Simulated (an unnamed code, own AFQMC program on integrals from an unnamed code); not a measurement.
# NbCl₂ (quartet): AFQMC on the coupled-cluster ladder, def2-TZVP

Aim: compute NbCl₂ (quartet) with auxiliary-field quantum Monte Carlo on the same integrals as coupled cluster, and set the energies side by side.


The runs, in order: CCSD(T) on ROHF; PBE (unrestricted); r2SCAN (unrestricted); PBE0 (unrestricted); B3LYP (unrestricted); wB97M-V (unrestricted); B2PLYP (unrestricted); Phaseless AFQMC, CISD trial on ROHF; Phaseless AFQMC, single-determinant trial on ROHF; Free-projection AFQMC, CISD trial on ROHF; CCSD(T) on UHF; CCSD(T) on UHF; CCSD(T) on UHF; Phaseless AFQMC, CISD trial on UHF; Phaseless AFQMC, single-determinant trial on UHF; Free-projection AFQMC, CISD trial on UHF.

1 further run of the same task is left out (it didn't finish).

## Step 1: The system

The geometry is a PBE0/def2-TZVP stationary point (not a proven minimum). No spin-orbit coupling is included. Elements past krypton take def2 core potentials.

3 atoms, charge 0, spin multiplicity 4.

Atoms are counted from 1 here; the program's logs count them from 0.

Bond lengths: Nb1–Cl2 2.293 Å, Nb1–Cl3 2.293 Å. Angles: Cl2–Nb1–Cl3 180.0°.

Geometry (Å):

```xyz
3
Cl2Nb
Nb    0.0000    0.0000    0.0000
Cl    0.0000    0.0000   -2.2934
Cl    0.0000    0.0000    2.2934
```

## Step 2: CCSD(T) on ROHF

in.yaml reads:

```yaml
crystal:
  periodic: [false, false, false]
  atoms:
    - {symbol: Nb, position_ang: [0.000000, 0.000000, 0.000000]}
    - {symbol: Cl, position_ang: [0.000000, 0.000000, -2.293400]}
    - {symbol: Cl, position_ang: [0.000000, 0.000000, 2.293400]}
basis:
  gaussian: {orbitals: def2-TZVP}
magnetization: {spin_polarized: false, initial_magnetization: 3}
correlation: {method: ccsd_t, electrons: outside_noble_gas, hamiltonian_folder: ham}
```

On the command line:

```bash
$ dft run in.yaml --threads 1 --pin off --events-out ev --progress --plain --max-ram 16896MiB --backend cuda --devices 0, --max-vram 18GiB
```

What it wrote, shortened:

```text
Functional definition: HF
  name "HF"
  cite "Fock, Z. Phys. 61, 126 (1930) doi:10.1007/BF01340294"
  parent pbe
[...]
777 factors; integrals over basis functions are off by at most 1.2e-3 eV
[...]
mean field -26545.66543055 eV, -975.5352112744 hartree, gradient 3.1e-6 eV, S^2 3.750000; 15 other end points of the search recorded, 0 dependent functions left out
[...]
determinant -26545.66543055 eV, -975.5352112744 hartree, with singles and doubles -26558.91397299 eV, -976.0220862290 hartree
determinant -26544.91154843 eV, -975.5075066175 hartree, with singles and doubles -26558.02586128 eV, -975.9894487255 hartree
determinant -26544.67088433 eV, -975.4986623749 hartree, with singles and doubles -26557.90727212 eV, -975.9850906543 hartree
determinant -26544.37378923 eV, -975.4877443313 hartree, with singles and doubles -26557.61680990 eV, -975.9744163647 hartree
determinant -26543.96616534 eV, -975.4727644298 hartree, with singles and doubles -26556.95764291 eV, -975.9501924246 hartree
determinant -26542.88582480 eV, -975.4330626472 hartree, with singles and doubles -26556.15845626 eV, -975.9208228567 hartree
14 core orbitals not correlated: weight in the atoms' cores, before any rotation towards them, 0.993 or more for the frozen orbitals, at most 0.005 for the correlated occupied ones
reference -26545.66543055 eV, -975.5352112744 hartree; 11, 8 occupied and 89, 92 virtual orbitals, 777 factors
second order -12.17040425 eV of doubles, -0.03159827 eV of singles
cycle   1  -13.19664826 eV  change   -3.6e-1 eV  update   2.2e-2
[...]
cycle  10  -13.22544250 eV  change    1.1e-5 eV  update   1.6e-5
perturbative correction -0.60769514 eV, -0.0223323844 hartree
Total energy: -26559.49856819 eV, -976.0435697062 hartree
```

It took 12 s on 1 × NVIDIA H100 80GB HBM3 with 1 thread of AMD EPYC 7R13 (Zen 3), shared host; peak host memory 0.84 GiB.

From the report: correlation -13.8331 eV; T1 0.022; largest double amplitude 0.08.

This run also writes the integrals to the folder ham.

## Step 3: PBE (unrestricted)

in.yaml reads:

```yaml
crystal:
  periodic: [false, false, false]
  atoms:
    - {symbol: Nb, position_ang: [0.000000, 0.000000, 0.000000]}
    - {symbol: Cl, position_ang: [0.000000, 0.000000, -2.293400]}
    - {symbol: Cl, position_ang: [0.000000, 0.000000, 2.293400]}
basis:
  gaussian: {orbitals: def2-TZVP}
magnetization: {spin_polarized: true, initial_magnetization: 3}
hamiltonian: {xc: {name: PBE}}
output: {orbitals: {seedname: orbitals}}
```

On the command line:

```bash
$ dft run in.yaml --threads 1 --pin off --events-out ev --progress --plain --max-ram 5632MiB --backend cpu
```

What it wrote:

```text
Functional definition: PBE
  name "PBE"
  cite "Perdew, Burke & Ernzerhof, Phys. Rev. Lett. 77, 3865 (1996) doi:10.1103/PhysRevLett.77.3865"
  parent pbe
  parameter kappa = 0.804
  parameter beta = 0.06672455060314922
  exchange = pbe_x(kappa = kappa, mu = beta*pi^2/3)
  correlation = pbe_c(beta = beta)
830 factors; their error is unknown
mean field evaluation 1: about -26587.2697 eV, gradient 1.6e1 eV
mean field evaluation 2: about -26585.4433 eV, gradient 2.4e1 eV
mean field evaluation 4: about -26588.6879 eV, gradient 6.0e-1 eV
mean field evaluation 8: about -26588.6851 eV, gradient 3.6e-2 eV
mean field evaluation 16: about -26587.4094 eV, gradient 6.4e0 eV
mean field evaluation 32: about -26586.4362 eV, gradient 9.9e-2 eV
mean field evaluation 64: about -26587.6582 eV, gradient 4.0e-1 eV
mean field -26588.68511409 eV, -977.1161554849 hartree, gradient 2.4e-6 eV, S^2 3.767599; 7 other end points of the search recorded, 0 dependent functions left out
reference -26588.68516471 eV, -977.1161573451 hartree; 25, 22 occupied and 89, 92 virtual orbitals, 830 factors
Total energy: -26588.68516471 eV, -977.1161573451 hartree
```

It took 14 s on 1 thread of AMD EPYC 7R13 (Zen 3), shared host; peak memory 0.73 GiB.

From the report: ⟨S²⟩ of the determinant 3.768 (pure quartet: 3.75).

## Step 4: r2SCAN (unrestricted)

in.yaml: that of step 3 with these lines changed.

```diff
@@ -9,3 +9,2 @@
 magnetization: {spin_polarized: true, initial_magnetization: 3}
-hamiltonian: {xc: {name: PBE}}
-output: {orbitals: {seedname: orbitals}}
+hamiltonian: {xc: {name: r2SCAN}}
```

Launched as before.

What it wrote, shortened:

```text
Functional definition: r2SCAN
  name "r2SCAN"
  cite "Furness, Kaplan, Ning, Perdew & Sun, J. Phys. Chem. Lett. 11, 8208 (2020) doi:10.1021/acs.jpclett.0c02405"
  cite "Furness, Kaplan, Ning, Perdew & Sun, J. Phys. Chem. Lett. 11, 9248 (2020) doi:10.1021/acs.jpclett.0c03077"
  parent r2scan
[...]
830 factors; their error is unknown
[...]
mean field -26597.73737582 eV, -977.4488199676 hartree, gradient 2.6e-6 eV, S^2 3.770986; 10 other end points of the search recorded, 0 dependent functions left out
reference -26597.73739623 eV, -977.4488207175 hartree; 25, 22 occupied and 89, 92 virtual orbitals, 830 factors
Total energy: -26597.73739623 eV, -977.4488207175 hartree
```

It took 31 s on 1 thread of AMD EPYC 7R13 (Zen 3), shared host; peak memory 1.2 GiB.

From the report: ⟨S²⟩ of the determinant 3.771 (pure quartet: 3.75).

## Step 5: PBE0 (unrestricted)

in.yaml: that of step 4 with these lines changed.

```diff
@@ -9,2 +9,3 @@
 magnetization: {spin_polarized: true, initial_magnetization: 3}
-hamiltonian: {xc: {name: r2SCAN}}
+hamiltonian: {xc: {name: PBE0}}
+output: {orbitals: {seedname: orbitals}}
```

Same command.

What it wrote:

```text
Functional definition: PBE0
  name "PBE0"
  cite "Adamo & Barone, J. Chem. Phys. 110, 6158 (1999) doi:10.1063/1.478522"
  cite "Perdew, Burke & Ernzerhof, Phys. Rev. Lett. 77, 3865 (1996) doi:10.1103/PhysRevLett.77.3865"
  parent pbe
  parameter a = 0.25
  parameter kappa = 0.804
  parameter beta = 0.06672455060314922
  exchange = (1 - a)*pbe_x(kappa = kappa, mu = beta*pi^2/3) + a*exact_x
  correlation = pbe_c(beta = beta)
907 factors; their error is unknown
mean field evaluation 1: about -26589.1664 eV, gradient 1.1e1 eV
mean field evaluation 2: about -26589.5174 eV, gradient 9.2e0 eV
mean field evaluation 4: about -26589.8404 eV, gradient 1.6e0 eV
mean field evaluation 8: about -26589.9519 eV, gradient 3.7e-2 eV
mean field evaluation 16: about -26589.9519 eV, gradient 6.5e-5 eV
mean field -26589.95189968 eV, -977.1627089967 hartree, gradient 8.4e-6 eV, S^2 3.765993; 2 other end points of the search recorded, 0 dependent functions left out
reference -26589.95193723 eV, -977.1627103765 hartree; 25, 22 occupied and 89, 92 virtual orbitals, 907 factors
Total energy: -26589.95193723 eV, -977.1627103765 hartree
```

Run time: 7.5 s. Hardware: 1 thread of AMD EPYC 7R13 (Zen 3), shared host; peak memory 1.7 GiB.

From the report: ⟨S²⟩ of the determinant 3.766 (pure quartet: 3.75).

## Step 6: B3LYP (unrestricted)

in.yaml: that of step 5 with these lines changed.

```diff
@@ -9,3 +9,2 @@
 magnetization: {spin_polarized: true, initial_magnetization: 3}
-hamiltonian: {xc: {name: PBE0}}
-output: {orbitals: {seedname: orbitals}}
+hamiltonian: {xc: {name: B3LYP}}
```

The command is unchanged.

What it wrote, shortened:

```text
Functional definition: B3LYP
  name "B3LYP"
  cite "Stephens, Devlin, Chabalowski & Frisch, J. Phys. Chem. 98, 11623 (1994) doi:10.1021/j100096a001"
  cite "Becke, Phys. Rev. A 38, 3098 (1988) doi:10.1103/PhysRevA.38.3098"
  cite "Lee, Yang & Parr, Phys. Rev. B 37, 785 (1988) doi:10.1103/PhysRevB.37.785"
  cite "Vosko, Wilk & Nusair, Can. J. Phys. 58, 1200 (1980) doi:10.1139/p80-159"
[...]
897 factors; their error is unknown
[...]
mean field -26599.74068543 eV, -977.5224402376 hartree, gradient 3.1e-6 eV, S^2 3.759754; 2 other end points of the search recorded, 0 dependent functions left out
reference -26599.74092190 eV, -977.5224489280 hartree; 25, 22 occupied and 89, 92 virtual orbitals, 897 factors
Total energy: -26599.74092190 eV, -977.5224489280 hartree
```

Run time: 7.5 s. Hardware: 1 thread of AMD EPYC 7R13 (Zen 3), shared host; peak memory 1.7 GiB.

From the report: ⟨S²⟩ of the determinant 3.760 (pure quartet: 3.75).

## Step 7: wB97M-V (unrestricted)

in.yaml: that of step 6 with these lines changed.

```diff
@@ -9,2 +9,3 @@
 magnetization: {spin_polarized: true, initial_magnetization: 3}
-hamiltonian: {xc: {name: B3LYP}}
+hamiltonian: {xc: {name: wB97M-V}}
+output: {orbitals: {seedname: orbitals}}
```

The command is unchanged.

What it wrote, shortened:

```text
Functional definition: wB97M-V
  name "wB97M-V"
  cite "Mardirossian & Head-Gordon, J. Chem. Phys. 144, 214110 (2016) doi:10.1063/1.4952647"
  cite "Becke, J. Chem. Phys. 107, 8554 (1997) doi:10.1063/1.475007"
  cite "Vydrov & Van Voorhis, J. Chem. Phys. 133, 244103 (2010) doi:10.1063/1.3521275"
  # Of w^i u^j: cxij and so on, Table III.
[...]
  gx(w, u) = 1 - cx + cx01*u + cx10*w
  gss(w, u) = css00 + css04*u^4 + css10*w + css20*w^2 + css43*w^4*u^3
  gos(w, u) = cos00 + cos10*w + (cos20 + cos21*u)*w^2 + (cos60 + cos61*u)*w^6
[...]
      + integral(e_c_pw_mod_opposite_spin*gos(b97_w_opposite, b97_u_opposite)) + vv10(b, c)
868 factors; their error is unknown
168 factors; integrals over basis functions are off by at most 6.1e-5 eV
[...]
mean field -26594.74978916 eV, -977.3390281828 hartree, gradient 2.2e-5 eV, S^2 3.758178; 2 other end points of the search recorded, 0 dependent functions left out
reference -26594.74984483 eV, -977.3390302284 hartree; 25, 22 occupied and 89, 92 virtual orbitals, 868 factors
Total energy: -26594.74984483 eV, -977.3390302284 hartree
```

Wall time 48 s (1 thread of AMD EPYC 7R13 (Zen 3), shared host); peak memory 1.7 GiB.

From the report: ⟨S²⟩ of the determinant 3.758 (pure quartet: 3.75).

## Step 8: B2PLYP (unrestricted)

in.yaml: that of step 7 with these lines changed.

```diff
@@ -9,3 +9,3 @@
 magnetization: {spin_polarized: true, initial_magnetization: 3}
-hamiltonian: {xc: {name: wB97M-V}}
-output: {orbitals: {seedname: orbitals}}
+hamiltonian: {xc: {name: B2PLYP}}
+correlation: {electrons: outside_noble_gas}
```

Launched as before.

What it wrote, shortened:

```text
Functional definition: B2PLYP
  name "B2PLYP"
  cite "Grimme, J. Chem. Phys. 124, 034108 (2006) doi:10.1063/1.2148954"
  cite "Becke, Phys. Rev. A 38, 3098 (1988) doi:10.1103/PhysRevA.38.3098"
  cite "Lee, Yang & Parr, Phys. Rev. B 37, 785 (1988) doi:10.1103/PhysRevB.37.785"
[...]
777 factors; integrals over basis functions are off by at most 1.2e-3 eV
[...]
mean field -26582.52724771 eV, -976.8898580693 hartree, gradient 1.1e-6 eV, S^2 3.761038; 6 other end points of the search recorded, 0 dependent functions left out
14 core orbitals not correlated: weight in the atoms' cores, before any rotation towards them, 0.995 or more for the frozen orbitals, at most 0.003 for the correlated occupied ones
reference -26582.52739634 eV, -976.8898635311 hartree; 11, 8 occupied and 89, 92 virtual orbitals, 777 factors
second order -15.19734998 eV of doubles, -0.00000000 eV of singles
Total energy: -26586.63068083 eV, -977.0406564550 hartree
```

It took 15 s on 1 thread of AMD EPYC 7R13 (Zen 3), shared host; peak memory 1.7 GiB.

From the report: ⟨S²⟩ of the determinant 3.761 (pure quartet: 3.75).

## Step 9: Phaseless AFQMC, CISD trial on ROHF

It reads the integrals that the CCSD(T) run on this determinant wrote.

On the command line:

```bash
$ afqmc ham --method phaseless --trial cisd --walkers 1400 --populations 20 --least-time 60 --time-step 0.005 --steps-per-block 50 --equilibration-blocks 40 --max-blocks 4000 --target-error 0.00026 --factor-cut 1e-05 --start spin_pure --seed 2661 --release-times 0.24,0.6,1.2,1.8,2.6 --release-step 0.04 --release-every 4 --taylor-order 6
```

What it wrote:

```text
orbitals 100  electrons 11 8  factors 724 of 777
reference energy -975.53521127 Eh
CCSD correlation -0.48602620 Eh in 14 cycles, weight of the determinant in the CISD state 0.8080
energy of the start -976.021236 Eh
 block  time / (1/Eh)  mean weight  energy / Eh
     1     0.250  0.9990  -976.008170
     2     0.500  1.0006  -976.015982
     3     0.750  0.9995  -976.022883
     4     1.000  0.9999  -976.029991
     5     1.250  1.0001  -976.034891
     6     1.500  0.9994  -976.037730
     7     1.750  1.0006  -976.039152
     8     2.000  1.0001  -976.039761
     9     2.250  0.9989  -976.043704
    10     2.500  0.9997  -976.041786
    11     2.750  0.9998  -976.042037
    16     4.000  1.0000  -976.044118
    21     5.250  0.9997  -976.047743
    26     6.500  0.9997  -976.044593
    31     7.750  1.0002  -976.047334
    36     9.000  0.9997  -976.045811
    41    10.250  0.9995  -976.046970
    46    11.500  1.0002  -976.044749
    51    12.750  0.9997  -976.044227
    56    14.000  0.9994  -976.044093
    61    15.250  1.0001  -976.043871
    66    16.500  0.9998  -976.045038
    71    17.750  1.0004  -976.049170
    76    19.000  0.9998  -976.045171
    81    20.250  0.9998  -976.043840
    86    21.500  1.0004  -976.046175
    91    22.750  1.0003  -976.045671
    96    24.000  1.0003  -976.046287
   101    25.250  0.9989  -976.050380
   106    26.500  0.9990  -976.047070
   111    27.750  1.0002  -976.044877
   116    29.000  0.9993  -976.044108
   121    30.250  0.9999  -976.043241
   126    31.500  1.0002  -976.047200
   131    32.750  1.0004  -976.043519
   136    34.000  1.0009  -976.045797
   141    35.250  1.0003  -976.042689
   146    36.500  1.0000  -976.045851
   151    37.750  0.9998  -976.049349
   156    39.000  1.0000  -976.041052
   161    40.250  1.0006  -976.043798
   166    41.500  1.0013  -976.043520
   171    42.750  1.0001  -976.044473
   176    44.000  1.0006  -976.044392
   181    45.250  1.0001  -976.043894
   186    46.500  1.0001  -976.044493
   191    47.750  1.0006  -976.045741
   196    49.000  1.0008  -976.044911
   201    50.250  1.0001  -976.047585
   206    51.500  1.0002  -976.046857
   211    52.750  1.0004  -976.045407
   216    54.000  0.9987  -976.047048
error from the spread of 20 populations
released: time / (1/Eh)  energy / Eh  error  mean overlap
  0.24  -976.045864  0.000340  0.9941
  0.60  -976.046677  0.000296  0.9832
  1.20  -976.056314  0.009835  0.9807
  1.80  -976.045088  0.000887  0.9842
  2.60  -976.046272  0.000822  0.9679
energy -976.045152 +/- 0.000261 Eh
```

Energy -26559.5416 ± 0.0071 eV. Caveats: constraint bias not in the error.

## Step 10: Phaseless AFQMC, single-determinant trial on ROHF

It reads the integrals that the CCSD(T) run on this determinant wrote.

On the command line:

```bash
$ afqmc ham --method phaseless --trial hf --walkers 1400 --populations 20 --least-time 40 --time-step 0.005 --steps-per-block 20 --equilibration-blocks 160 --max-blocks 4000 --target-error 0.0013 --factor-cut 1e-05 --start spin_pure --seed 3007 --taylor-order 6
```

What it wrote:

```text
orbitals 100  electrons 11 8  factors 724 of 777
reference energy -975.53521127 Eh
CCSD correlation -0.48602620 Eh in 14 cycles, weight of the determinant in the CISD state 0.8080
energy of the start -975.535211 Eh
 block  time / (1/Eh)  mean weight  energy / Eh
     1     0.100  1.0024  -975.652439
     2     0.200  1.0030  -975.735718
     3     0.300  1.0029  -975.793463
     4     0.400  1.0027  -975.839103
     5     0.500  1.0027  -975.873964
     6     0.600  1.0010  -975.903918
     7     0.700  1.0030  -975.928400
     8     0.800  1.0022  -975.945446
     9     0.900  1.0010  -975.960959
    10     1.000  1.0005  -975.975717
    17     1.700  1.0002  -976.028994
    25     2.500  1.0000  -976.037920
    33     3.300  0.9984  -976.037372
    41     4.100  0.9996  -976.040449
    49     4.900  0.9999  -976.045841
    57     5.700  1.0006  -976.048461
    65     6.500  1.0006  -976.046995
    73     7.300  0.9993  -976.049922
    81     8.100  1.0003  -976.046794
    89     8.900  0.9996  -976.042421
    97     9.700  0.9986  -976.040545
   105    10.500  0.9997  -976.044925
   113    11.300  0.9995  -976.051253
   121    12.100  0.9996  -976.048917
   129    12.900  0.9998  -976.045875
   137    13.700  0.9997  -976.045893
   145    14.500  1.0007  -976.052414
   153    15.300  0.9997  -976.043675
   161    16.100  0.9995  -976.045303
   169    16.900  1.0006  -976.053153
   177    17.700  0.9995  -976.053085
   185    18.500  0.9990  -976.043086
   193    19.300  0.9999  -976.049699
   201    20.100  0.9995  -976.044920
   209    20.900  0.9997  -976.049254
   217    21.700  1.0002  -976.057306
   225    22.500  0.9996  -976.042107
   233    23.300  1.0011  -976.042775
   241    24.100  1.0001  -976.052804
   249    24.900  1.0007  -976.045655
   257    25.700  0.9996  -976.046027
   265    26.500  1.0007  -976.035165
   273    27.300  0.9994  -976.043052
   281    28.100  1.0002  -976.032951
   289    28.900  0.9997  -976.046315
   297    29.700  0.9986  -976.049362
   305    30.500  1.0004  -976.039585
   313    31.300  1.0002  -976.036618
   321    32.100  1.0008  -976.060814
   329    32.900  1.0001  -976.045511
   337    33.700  1.0005  -976.040162
error from the spread of 20 populations
energy -976.044914 +/- 0.001229 Eh
```

Energy -26559.5352 ± 0.0334 eV. Caveats: constraint bias not in the error.

## Step 11: Free-projection AFQMC, CISD trial on ROHF

It reads the integrals that the CCSD(T) run on this determinant wrote.

On the command line:

```bash
$ afqmc ham --method free --trial cisd --walkers 1400 --time-step 0.03 --max-blocks 4000 --target-error 0.00052 --factor-cut 1e-05 --seed 9502 --times 0,0.21,0.42,0.81,1.2,1.8,2.4,3 --taylor-order 8
```

What it wrote:

```text
orbitals 100  electrons 11 8  factors 724 of 777
reference energy -975.53521127 Eh
CCSD correlation -0.48602620 Eh in 14 cycles, weight of the determinant in the CISD state 0.8080
repeat  energy at the last time / Eh  error
    10  -976.045890  0.001489
    20  -976.046288  0.000995
time / (1/Eh)  energy / Eh  error  mean overlap
  0.00  -976.021281  0.000134  1.2378
  0.21  -976.032777  0.000173  1.2366
  0.42  -976.037632  0.000199  1.2437
  0.81  -976.041893  0.000285  1.2501
  1.20  -976.043750  0.000323  1.2592
  1.80  -976.044801  0.000452  1.2731
  2.40  -976.045343  0.000660  1.2778
  3.00  -976.045805  0.001184  1.2946
energy -976.045805 +/- 0.001184 Eh
```

Energy -26559.5594 ± 0.0322 eV. Caveats: remainder of the start not in the error; error above the target.

## Step 12: CCSD(T) on UHF

in.yaml: that of step 8 with these lines changed.

```diff
@@ -9,3 +9,2 @@
 magnetization: {spin_polarized: true, initial_magnetization: 3}
-hamiltonian: {xc: {name: B2PLYP}}
-correlation: {electrons: outside_noble_gas}
+correlation: {method: ccsd_t, electrons: outside_noble_gas, hamiltonian_folder: ham}
```

On the command line:

```bash
$ dft run in.yaml --threads 1 --pin off --events-out ev --progress --plain --max-ram 16896MiB --backend cuda --devices 0, --max-vram 18GiB
```

What it wrote, shortened:

```text
Functional definition: HF
  name "HF"
  cite "Fock, Z. Phys. 61, 126 (1930) doi:10.1007/BF01340294"
  parent pbe
[...]
777 factors; integrals over basis functions are off by at most 1.2e-3 eV
[...]
mean field -26545.82441885 eV, -975.5410539868 hartree, gradient 6.0e-6 eV, S^2 3.769878; 16 other end points of the search recorded, 0 dependent functions left out
determinant -26545.82441885 eV, -975.5410539868 hartree, with singles and doubles -26558.98665391 eV, -976.0247572036 hartree
determinant -26545.08424887 eV, -975.5138532417 hartree, with singles and doubles -26558.12344830 eV, -975.9930349823 hartree
determinant -26544.83928571 eV, -975.5048510117 hartree, with singles and doubles -26557.98952910 eV, -975.9881135425 hartree
determinant -26544.49808876 eV, -975.4923122549 hartree, with singles and doubles -26557.67503989 eV, -975.9765562771 hartree
determinant -26544.13813135 eV, -975.4790840639 hartree, with singles and doubles -26557.05746629 eV, -975.9538608659 hartree
determinant -26543.03714096 eV, -975.4386234133 hartree, with singles and doubles -26556.22675532 eV, -975.9233328011 hartree
14 core orbitals not correlated: weight in the atoms' cores, before any rotation towards them, 0.993 or more for the frozen orbitals, at most 0.005 for the correlated occupied ones
reference -26545.82441885 eV, -975.5410539868 hartree; 11, 8 occupied and 89, 92 virtual orbitals, 777 factors
second order -12.14507043 eV of doubles, -0.00000000 eV of singles
cycle   1  -13.11793617 eV  change   -3.5e-1 eV  update   2.2e-2
[...]
cycle  10  -13.14690788 eV  change    8.3e-6 eV  update   1.8e-5
perturbative correction -0.60518853 eV, -0.0222402684 hartree
Total energy: -26559.57651527 eV, -976.0464342085 hartree
```

Wall time 9 s (1 × NVIDIA H100 80GB HBM3 with 1 thread of AMD EPYC 7R13 (Zen 3), shared host); peak host memory 1.8 GiB.

From the report: ⟨S²⟩ of the determinant 3.770 (pure quartet: 3.75); correlation -13.7521 eV; T1 0.018; largest double amplitude 0.07.

This run also writes the integrals to the folder ham.

[end of part 1 of 2]
